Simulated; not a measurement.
# Cis-Ni(acnac)2 (C10H16N2NiO2): one molecule under many settings

Aim: run cis-Ni(acnac)2 (C10H16N2NiO2) under a spread of inputs, and see what each costs and gives.

Computed with an electronic-structure code, Gaussian basis. Level: the settings change from run to run.

### Step 1. The geometry

An earlier PBE-D4/def2-SVP relaxation fixed the geometry.

31 atoms, charge 0, spin multiplicity 1.

Atoms are counted from 1 here; the program's logs count them from 0.

Bond lengths: Ni1–O2 1.870 Å, Ni1–N8 1.835 Å, Ni1–O17 1.870 Å, Ni1–N23 1.835 Å, O2–C3 1.285 Å, C3–C4 1.512 Å, C3–C5 1.405 Å, C4–H9 1.106 Å, C4–H10 1.109 Å, C4–H11 1.109 Å, C5–C6 1.414 Å, C5–H12 1.097 Å, C6–C7 1.513 Å, C6–N8 1.330 Å, C7–H13 1.105 Å, C7–H14 1.110 Å, C7–H15 1.110 Å, N8–H16 1.028 Å and more. Angles: O2–Ni1–N8 93.2°, O2–Ni1–O17 83.4°, O2–Ni1–N23 176.6°, N8–Ni1–O17 176.6°, N8–Ni1–N23 90.2°, O17–Ni1–N23 93.2°, Ni1–O2–C3 127.9°, O2–C3–C4 114.5°, O2–C3–C5 124.9°, C4–C3–C5 120.5°, C3–C4–H9 112.5°, C3–C4–H10 109.5°, C3–C4–H11 109.5°, H9–C4–H10 109.3°, H9–C4–H11 109.3°, H10–C4–H11 106.5°, C3–C5–C6 122.4°, C3–C5–H12 119.0° and more.

As a file:

```xyz
31

Ni    0.03567   -0.03582   -0.00172
O     1.90187   -0.14848   -0.00705
C     2.75154    0.81604   -0.00833
C     4.19854    0.37803   -0.01358
C     2.41884    2.18137   -0.00522
C     1.07889    2.63376   -0.00081
C     0.79302    4.11999    0.00216
N     0.04329    1.79941    0.00035
H     4.89967    1.23291   -0.01548
H     4.39757   -0.25638    0.87448
H     4.39137   -0.25531   -0.90375
H     3.22525    2.92566   -0.00623
H     1.72383    4.71566    0.00803
H     0.19637    4.40406    0.89458
H     0.20471    4.40901   -0.89425
H    -0.86064    2.28909    0.00399
O     0.13908   -1.90258   -0.00025
C    -0.82964   -2.74745    0.00071
C    -0.39883   -4.19662    0.00826
C    -2.19331   -2.40798    0.00176
C    -2.63905   -1.06580    0.00197
C    -4.12385   -0.77260    0.00503
N    -1.79958   -0.03435   -0.00005
H    -1.25695   -4.89350   -0.01184
H     0.25453   -4.39372   -0.86618
H     0.21324   -4.39766    0.91161
H    -2.94158   -3.21069    0.00289
H    -4.72408   -1.70008   -0.02311
H    -4.40509   -0.15286   -0.87236
H    -4.40988   -0.20510    0.91574
H    -2.28478    0.87200   -0.00130
```

### Step 2. B97/def2-SVP

Options: charge -1, multiplicity 2, the search for lower states set to full.

Input file in.yaml:

```yaml
crystal:
  periodic: [false, false, false]
  atoms:
    - {symbol: Ni, position_ang: [0.035670, -0.035824, -0.001725]}
    - {symbol: O, position_ang: [1.901868, -0.148476, -0.007052]}
    - {symbol: C, position_ang: [2.751536, 0.816037, -0.008334]}
    - {symbol: C, position_ang: [4.198542, 0.378032, -0.013576]}
    - {symbol: C, position_ang: [2.418839, 2.181372, -0.005224]}
    - {symbol: C, position_ang: [1.078887, 2.633757, -0.000812]}
    - {symbol: C, position_ang: [0.793016, 4.119987, 0.002157]}
    - {symbol: N, position_ang: [0.043292, 1.799411, 0.000347]}
    - {symbol: H, position_ang: [4.899670, 1.232913, -0.015483]}
    - {symbol: H, position_ang: [4.397568, -0.256380, 0.874485]}
    - {symbol: H, position_ang: [4.391374, -0.255311, -0.903753]}
    - {symbol: H, position_ang: [3.225246, 2.925665, -0.006233]}
    - {symbol: H, position_ang: [1.723833, 4.715661, 0.008028]}
    - {symbol: H, position_ang: [0.196375, 4.404056, 0.894585]}
    - {symbol: H, position_ang: [0.204711, 4.409007, -0.894248]}
    - {symbol: H, position_ang: [-0.860643, 2.289086, 0.003988]}
    - {symbol: O, position_ang: [0.139082, -1.902576, -0.000246]}
    - {symbol: C, position_ang: [-0.829635, -2.747451, 0.000707]}
    - {symbol: C, position_ang: [-0.398832, -4.196619, 0.008258]}
    - {symbol: C, position_ang: [-2.193305, -2.407984, 0.001764]}
    - {symbol: C, position_ang: [-2.639048, -1.065797, 0.001965]}
    - {symbol: C, position_ang: [-4.123845, -0.772601, 0.005029]}
    - {symbol: N, position_ang: [-1.799584, -0.034350, -0.000047]}
    - {symbol: H, position_ang: [-1.256950, -4.893503, -0.011836]}
    - {symbol: H, position_ang: [0.254525, -4.393718, -0.866185]}
    - {symbol: H, position_ang: [0.213237, -4.397665, 0.911610]}
    - {symbol: H, position_ang: [-2.941585, -3.210695, 0.002892]}
    - {symbol: H, position_ang: [-4.724082, -1.700082, -0.023114]}
    - {symbol: H, position_ang: [-4.405086, -0.152857, -0.872365]}
    - {symbol: H, position_ang: [-4.409881, -0.205096, 0.915744]}
    - {symbol: H, position_ang: [-2.284785, 0.872000, -0.001296]}
basis:
  gaussian: {orbitals: def2-SVP}
total_charge: -1
magnetization: {spin_polarized: true, initial_magnetization: 1}
hamiltonian: {xc: {name: B97}}
scf: {lower_state_search: full}
output: {forces: true}
```

Started as:

```
$ dft run in.yaml --threads 2 --pin off --events-out ev --progress --plain --max-ram 32768MiB --backend cuda --devices 0, --max-vram 18GiB
```

What it wrote:

```text
Functional definition: B97
  name "B97"
  cite "Becke, J. Chem. Phys. 107, 8554 (1997) doi:10.1063/1.475007"
  parameter cx = 0.1943
  parameter cx0 = 0.8094
  parameter cx1 = 0.5073
  parameter cx2 = 0.7481
  parameter css0 = 0.1737
  parameter css1 = 2.3487
  parameter css2 = -2.4868
  parameter cos0 = 0.9454
  parameter cos1 = 0.7471
  parameter cos2 = -4.5961
  exchange = spin_sum(e_x_unif_s*poly(b97_u_x, cx0, cx1, cx2)) + cx*exact_x
  correlation = spin_sum(e_c_pw_same_spin*poly(b97_u_same, css0, css1, css2))
      + integral(e_c_pw_opposite_spin*poly(b97_u_opposite, cos0, cos1, cos2))
3179 factors; integrals over basis functions are off by at most 1.4e-3 eV
mean field evaluation 1: about -58703.9325 eV, gradient 6.6e1 eV
mean field evaluation 2: about -58704.6737 eV, gradient 6.6e1 eV
mean field evaluation 4: about -58676.4265 eV, gradient 1.2e2 eV
mean field evaluation 8: about -58723.8010 eV, gradient 9.5e0 eV
mean field evaluation 16: about -58724.1770 eV, gradient 3.9e-1 eV
mean field evaluation 32: about -58724.1795 eV, gradient 1.2e-4 eV
mean field evaluation 64: about -58610.3005 eV, gradient 1.6e2 eV
mean field evaluation 96: about -58669.6860 eV, gradient 8.7e1 eV
mean field evaluation 128: about -58723.9553 eV, gradient 1.9e-1 eV
mean field evaluation 160: about -58724.0306 eV, gradient 6.6e0 eV
mean field evaluation 192: about -58719.7903 eV, gradient 1.0e1 eV
mean field evaluation 224: about -58724.1600 eV, gradient 9.2e-1 eV
mean field -58724.17950736 eV, -2158.0737922170 hartree, gradient 5.3e-5 eV, S^2 0.864576; 13 other end points of the search recorded, 0 dependent functions left out
the calculation of the forces begins
reference -58724.17955322 eV, -2158.0737939023 hartree; 68, 67 occupied and 239, 240 virtual orbitals, 3179 factors
Total energy: -58724.17955322 eV, -2158.0737939023 hartree
Atom 0 at     0.035670    -0.035824    -0.001725 Å, force    -0.053043     0.053237     0.001240 eV/Å
Atom 1 at     1.901868    -0.148476    -0.007052 Å, force     2.534919     0.708823    -0.007074 eV/Å
Atom 2 at     2.751536     0.816037    -0.008334 Å, force    -0.830120    -0.969922    -0.000006 eV/Å
Atom 3 at     4.198542     0.378032    -0.013576 Å, force     0.413799     0.015155    -0.000516 eV/Å
Atom 4 at     2.418839     2.181372    -0.005224 Å, force     0.372093     0.066113    -0.001548 eV/Å
Atom 5 at     1.078887     2.633757    -0.000812 Å, force    -0.905060    -0.006409     0.005617 eV/Å
Atom 6 at     0.793016     4.119987     0.002157 Å, force     0.113564     0.351650    -0.000920 eV/Å
Atom 7 at     0.043292     1.799411     0.000347 Å, force     0.418718     1.856073     0.001008 eV/Å
Atom 8 at     4.899670     1.232913    -0.015483 Å, force     0.046598    -0.100813    -0.000085 eV/Å
Atom 9 at     4.397568    -0.256380     0.874485 Å, force     0.000258     0.080834    -0.114389 eV/Å
Atom 10 at     4.391374    -0.255311    -0.903753 Å, force     0.000743     0.081030     0.114496 eV/Å
Atom 11 at     3.225246     2.925665    -0.006233 Å, force    -0.075867    -0.059845     0.000021 eV/Å
Atom 12 at     1.723833     4.715661     0.008028 Å, force    -0.090329     0.047595    -0.000566 eV/Å
Atom 13 at     0.196375     4.404056     0.894585 Å, force     0.060016     0.005177    -0.113957 eV/Å
Atom 14 at     0.204711     4.409007    -0.894248 Å, force     0.058186     0.006520     0.114055 eV/Å
Atom 15 at    -0.860643     2.289086     0.003988 Å, force     0.247288     0.218120    -0.000386 eV/Å
Atom 16 at     0.139082    -1.902576    -0.000246 Å, force    -0.721543    -2.531434    -0.003043 eV/Å
Atom 17 at    -0.829635    -2.747451     0.000707 Å, force     0.974228     0.825302     0.020384 eV/Å
Atom 18 at    -0.398832    -4.196619     0.008258 Å, force    -0.017335    -0.413671    -0.002624 eV/Å
Atom 19 at    -2.193305    -2.407984     0.001764 Å, force    -0.067987    -0.371747    -0.003843 eV/Å
Atom 20 at    -2.639048    -1.065797     0.001965 Å, force     0.011050     0.905228    -0.022712 eV/Å
Atom 21 at    -4.123845    -0.772601     0.005029 Å, force    -0.352369    -0.111918     0.010687 eV/Å
Atom 22 at    -1.799584    -0.034350    -0.000047 Å, force    -1.858118    -0.409580     0.004290 eV/Å
Atom 23 at    -1.256950    -4.893503    -0.011836 Å, force     0.100633    -0.047059     0.002334 eV/Å
Atom 24 at     0.254525    -4.393718    -0.866185 Å, force    -0.084658    -0.001359     0.111729 eV/Å
Atom 25 at     0.213237    -4.397665     0.911610 Å, force    -0.077188     0.001224    -0.117168 eV/Å
Atom 26 at    -2.941585    -3.210695     0.002892 Å, force     0.060218     0.075574    -0.000348 eV/Å
Atom 27 at    -4.724082    -1.700082    -0.023114 Å, force    -0.047061     0.090561     0.003327 eV/Å
Atom 28 at    -4.405086    -0.152857    -0.872365 Å, force    -0.000887    -0.064433     0.113019 eV/Å
Atom 29 at    -4.409881    -0.205096     0.915744 Å, force    -0.011481    -0.053777    -0.114901 eV/Å
Atom 30 at    -2.284785     0.872000    -0.001296 Å, force    -0.219262    -0.246248     0.001877 eV/Å
Dipole moment:    -0.448057     0.450201     0.003354 e Å
```

Wall time 77 s (1 × H100 (card shared with other runs) with 2 threads of AMD EPYC 7R13, shared host); peak host memory 1.5 GiB.

Largest force 2.632 eV/Å, ⟨S²⟩ 0.865. The spin excess of 0.11 shows a contaminated determinant.

### Step 3. PBEsol/aug-cc-pVDZ

This run has density fitting with def2-universal-jkfit, D4 dispersion, the search for lower states set to off.

in.yaml, as its differences from that of step 2:

```diff
@@ -35,7 +35,5 @@
 basis:
-  gaussian: {orbitals: def2-SVP}
-total_charge: -1
-magnetization: {spin_polarized: true, initial_magnetization: 1}
-hamiltonian: {xc: {name: B97}}
-scf: {lower_state_search: full}
+  gaussian: {orbitals: aug-cc-pVDZ, fitting: {mean_field: def2-universal-jkfit}}
+hamiltonian: {xc: {name: PBEsol}, dispersion: d4}
+scf: {lower_state_search: off}
 output: {forces: true}
```

Launched as before.

What it wrote:

```text
Functional definition: PBEsol
  name "PBEsol"
  cite "Perdew et al., Phys. Rev. Lett. 100, 136406 (2008) doi:10.1103/PhysRevLett.100.136406"
  cite "Perdew, Burke & Ernzerhof, Phys. Rev. Lett. 77, 3865 (1996) doi:10.1103/PhysRevLett.77.3865"
  parent pbesol
  exchange = pbesol_x
  correlation = pbesol_c
these checks for a lower state are left out or cut short: stability, starts, cluster_reference, orbital_swaps, neighbouring_geometries, increment
1610 factors; integrals over basis functions are off by at most 2.5e-1 eV
mean field evaluation 1: about -58578.5751 eV, gradient 1.4e2 eV
mean field evaluation 2: about -58426.6372 eV, gradient 3.0e2 eV
mean field evaluation 4: about -58619.5007 eV, gradient 3.7e1 eV
mean field evaluation 8: about -58622.4284 eV, gradient 2.0e1 eV
mean field evaluation 16: about -58623.0759 eV, gradient 6.8e-2 eV
mean field -58623.07587703 eV, -2154.3583023328 hartree, gradient 8.6e-6 eV, S^2 0.000000; 0 other end points of the search recorded, 0 dependent functions left out
the calculation of the forces begins
reference -58623.07603748 eV, -2154.3583082293 hartree; 67, 67 occupied and 458, 458 virtual orbitals, 1610 factors
Total energy: -58623.43987192 eV, -2154.3716788982 hartree
Atom 0 at     0.035670    -0.035824    -0.001725 Å, force     0.044937    -0.045306    -0.001020 eV/Å
Atom 1 at     1.901868    -0.148476    -0.007052 Å, force    -0.346058    -0.127003     0.002242 eV/Å
Atom 2 at     2.751536     0.816037    -0.008334 Å, force     0.159865     0.223205    -0.000805 eV/Å
Atom 3 at     4.198542     0.378032    -0.013576 Å, force    -0.157248    -0.030469     0.000800 eV/Å
Atom 4 at     2.418839     2.181372    -0.005224 Å, force    -0.168217    -0.112753     0.000001 eV/Å
Atom 5 at     1.078887     2.633757    -0.000812 Å, force     0.064999     0.048142     0.000503 eV/Å
Atom 6 at     0.793016     4.119987     0.002157 Å, force    -0.031043    -0.137049    -0.000855 eV/Å
Atom 7 at     0.043292     1.799411     0.000347 Å, force     0.126527    -0.204934    -0.000502 eV/Å
Atom 8 at     4.899670     1.232913    -0.015483 Å, force    -0.048682     0.031109     0.000293 eV/Å
Atom 9 at     4.397568    -0.256380     0.874485 Å, force    -0.018493     0.018821     0.008749 eV/Å
Atom 10 at     4.391374    -0.255311    -0.903753 Å, force    -0.018535     0.018928    -0.008592 eV/Å
Atom 11 at     3.225246     2.925665    -0.006233 Å, force     0.015859     0.003260    -0.000022 eV/Å
Atom 12 at     1.723833     4.715661     0.008028 Å, force     0.023898    -0.040789    -0.000164 eV/Å
Atom 13 at     0.196375     4.404056     0.894585 Å, force     0.013734    -0.026518     0.006466 eV/Å
Atom 14 at     0.204711     4.409007    -0.894248 Å, force     0.013992    -0.026512    -0.006572 eV/Å
Atom 15 at    -0.860643     2.289086     0.003988 Å, force    -0.036191     0.003943    -0.000101 eV/Å
Atom 16 at     0.139082    -1.902576    -0.000246 Å, force     0.128664     0.345433    -0.007539 eV/Å
Atom 17 at    -0.829635    -2.747451     0.000707 Å, force    -0.224045    -0.158822     0.028164 eV/Å
Atom 18 at    -0.398832    -4.196619     0.008258 Å, force     0.031158     0.157170    -0.008881 eV/Å
Atom 19 at    -2.193305    -2.407984     0.001764 Å, force     0.113648     0.167713    -0.002786 eV/Å
Atom 20 at    -2.639048    -1.065797     0.001965 Å, force    -0.048422    -0.064848    -0.014129 eV/Å
Atom 21 at    -4.123845    -0.772601     0.005029 Å, force     0.137138     0.030235     0.006100 eV/Å
Atom 22 at    -1.799584    -0.034350    -0.000047 Å, force     0.204334    -0.127524     0.002821 eV/Å
Atom 23 at    -1.256950    -4.893503    -0.011836 Å, force    -0.030779     0.048821    -0.000561 eV/Å
Atom 24 at     0.254525    -4.393718    -0.866185 Å, force    -0.017747     0.014541    -0.010206 eV/Å
Atom 25 at     0.213237    -4.397665     0.911610 Å, force    -0.019766     0.022759     0.006957 eV/Å
Atom 26 at    -2.941585    -3.210695     0.002892 Å, force    -0.003337    -0.015829    -0.000870 eV/Å
Atom 27 at    -4.724082    -1.700082    -0.023114 Å, force     0.040704    -0.024051    -0.000112 eV/Å
Atom 28 at    -4.405086    -0.152857    -0.872365 Å, force     0.027761    -0.013775    -0.006638 eV/Å
Atom 29 at    -4.409881    -0.205096     0.915744 Å, force     0.025080    -0.014142     0.006256 eV/Å
Atom 30 at    -2.284785     0.872000    -0.001296 Å, force    -0.003737     0.036242     0.001002 eV/Å
Dipole moment:    -0.456973     0.459207     0.003150 e Å
Checks for a lower state left out: stability, starts, cluster_reference, orbital_swaps, neighbouring_geometries, increment
```

Wall time 41 s (1 × H100 (card shared with other runs) with 2 threads of AMD EPYC 7R13, shared host); peak host memory 1 GiB.

Largest force 0.369 eV/Å, dipole 3.11 D.

### Step 4. PBEsol/def2-mTZVP

Set apart from the defaults: charge -1, multiplicity 2, restricted open-shell orbitals.

in.yaml, as its differences from that of step 3:

```diff
@@ -35,5 +35,5 @@
 basis:
-  gaussian: {orbitals: aug-cc-pVDZ, fitting: {mean_field: def2-universal-jkfit}}
-hamiltonian: {xc: {name: PBEsol}, dispersion: d4}
-scf: {lower_state_search: off}
-output: {forces: true}
+  gaussian: {orbitals: def2-mTZVP}
+total_charge: -1
+magnetization: {spin_polarized: false, initial_magnetization: 1}
+hamiltonian: {xc: {name: PBEsol}}
```

The command is unchanged.

What it wrote:

```text
Functional definition: PBEsol
  name "PBEsol"
  cite "Perdew et al., Phys. Rev. Lett. 100, 136406 (2008) doi:10.1103/PhysRevLett.100.136406"
  cite "Perdew, Burke & Ernzerhof, Phys. Rev. Lett. 77, 3865 (1996) doi:10.1103/PhysRevLett.77.3865"
  parent pbesol
  exchange = pbesol_x
  correlation = pbesol_c
3488 factors; their error is unknown
mean field evaluation 1: about -58546.6545 eV, gradient 2.2e2 eV
mean field evaluation 2: about -58044.8474 eV, gradient 6.3e2 eV
mean field evaluation 4: about -58559.9094 eV, gradient 1.6e2 eV
mean field evaluation 8: about -58623.0773 eV, gradient 4.0e1 eV
mean field evaluation 16: about -58622.6971 eV, gradient 3.6e1 eV
mean field evaluation 32: about -58624.9994 eV, gradient 1.4e-4 eV
mean field evaluation 64: about -58590.4884 eV, gradient 1.5e2 eV
mean field evaluation 96: about -58624.9969 eV, gradient 1.2e-4 eV
mean field evaluation 128: about -58613.0863 eV, gradient 3.7e1 eV
mean field evaluation 160: about -58623.8329 eV, gradient 6.1e-1 eV
mean field evaluation 192: about -58612.7775 eV, gradient 2.4e1 eV
mean field evaluation 224: about -58618.4770 eV, gradient 2.5e1 eV
mean field -58624.99940040 eV, -2154.4289905129 hartree, gradient 8.5e-6 eV, S^2 0.750000; 12 other end points of the search recorded, 0 dependent functions left out
reference -58624.99947887 eV, -2154.4289933968 hartree; 68, 67 occupied and 289, 290 virtual orbitals, 3488 factors
Total energy: -58624.99947887 eV, -2154.4289933968 hartree
```

It took 67 s on 1 × H100 (card shared with other runs) with 2 threads of AMD EPYC 7R13, shared host; peak host memory 1.4 GiB.

(Part 1 of 2 ends here.)
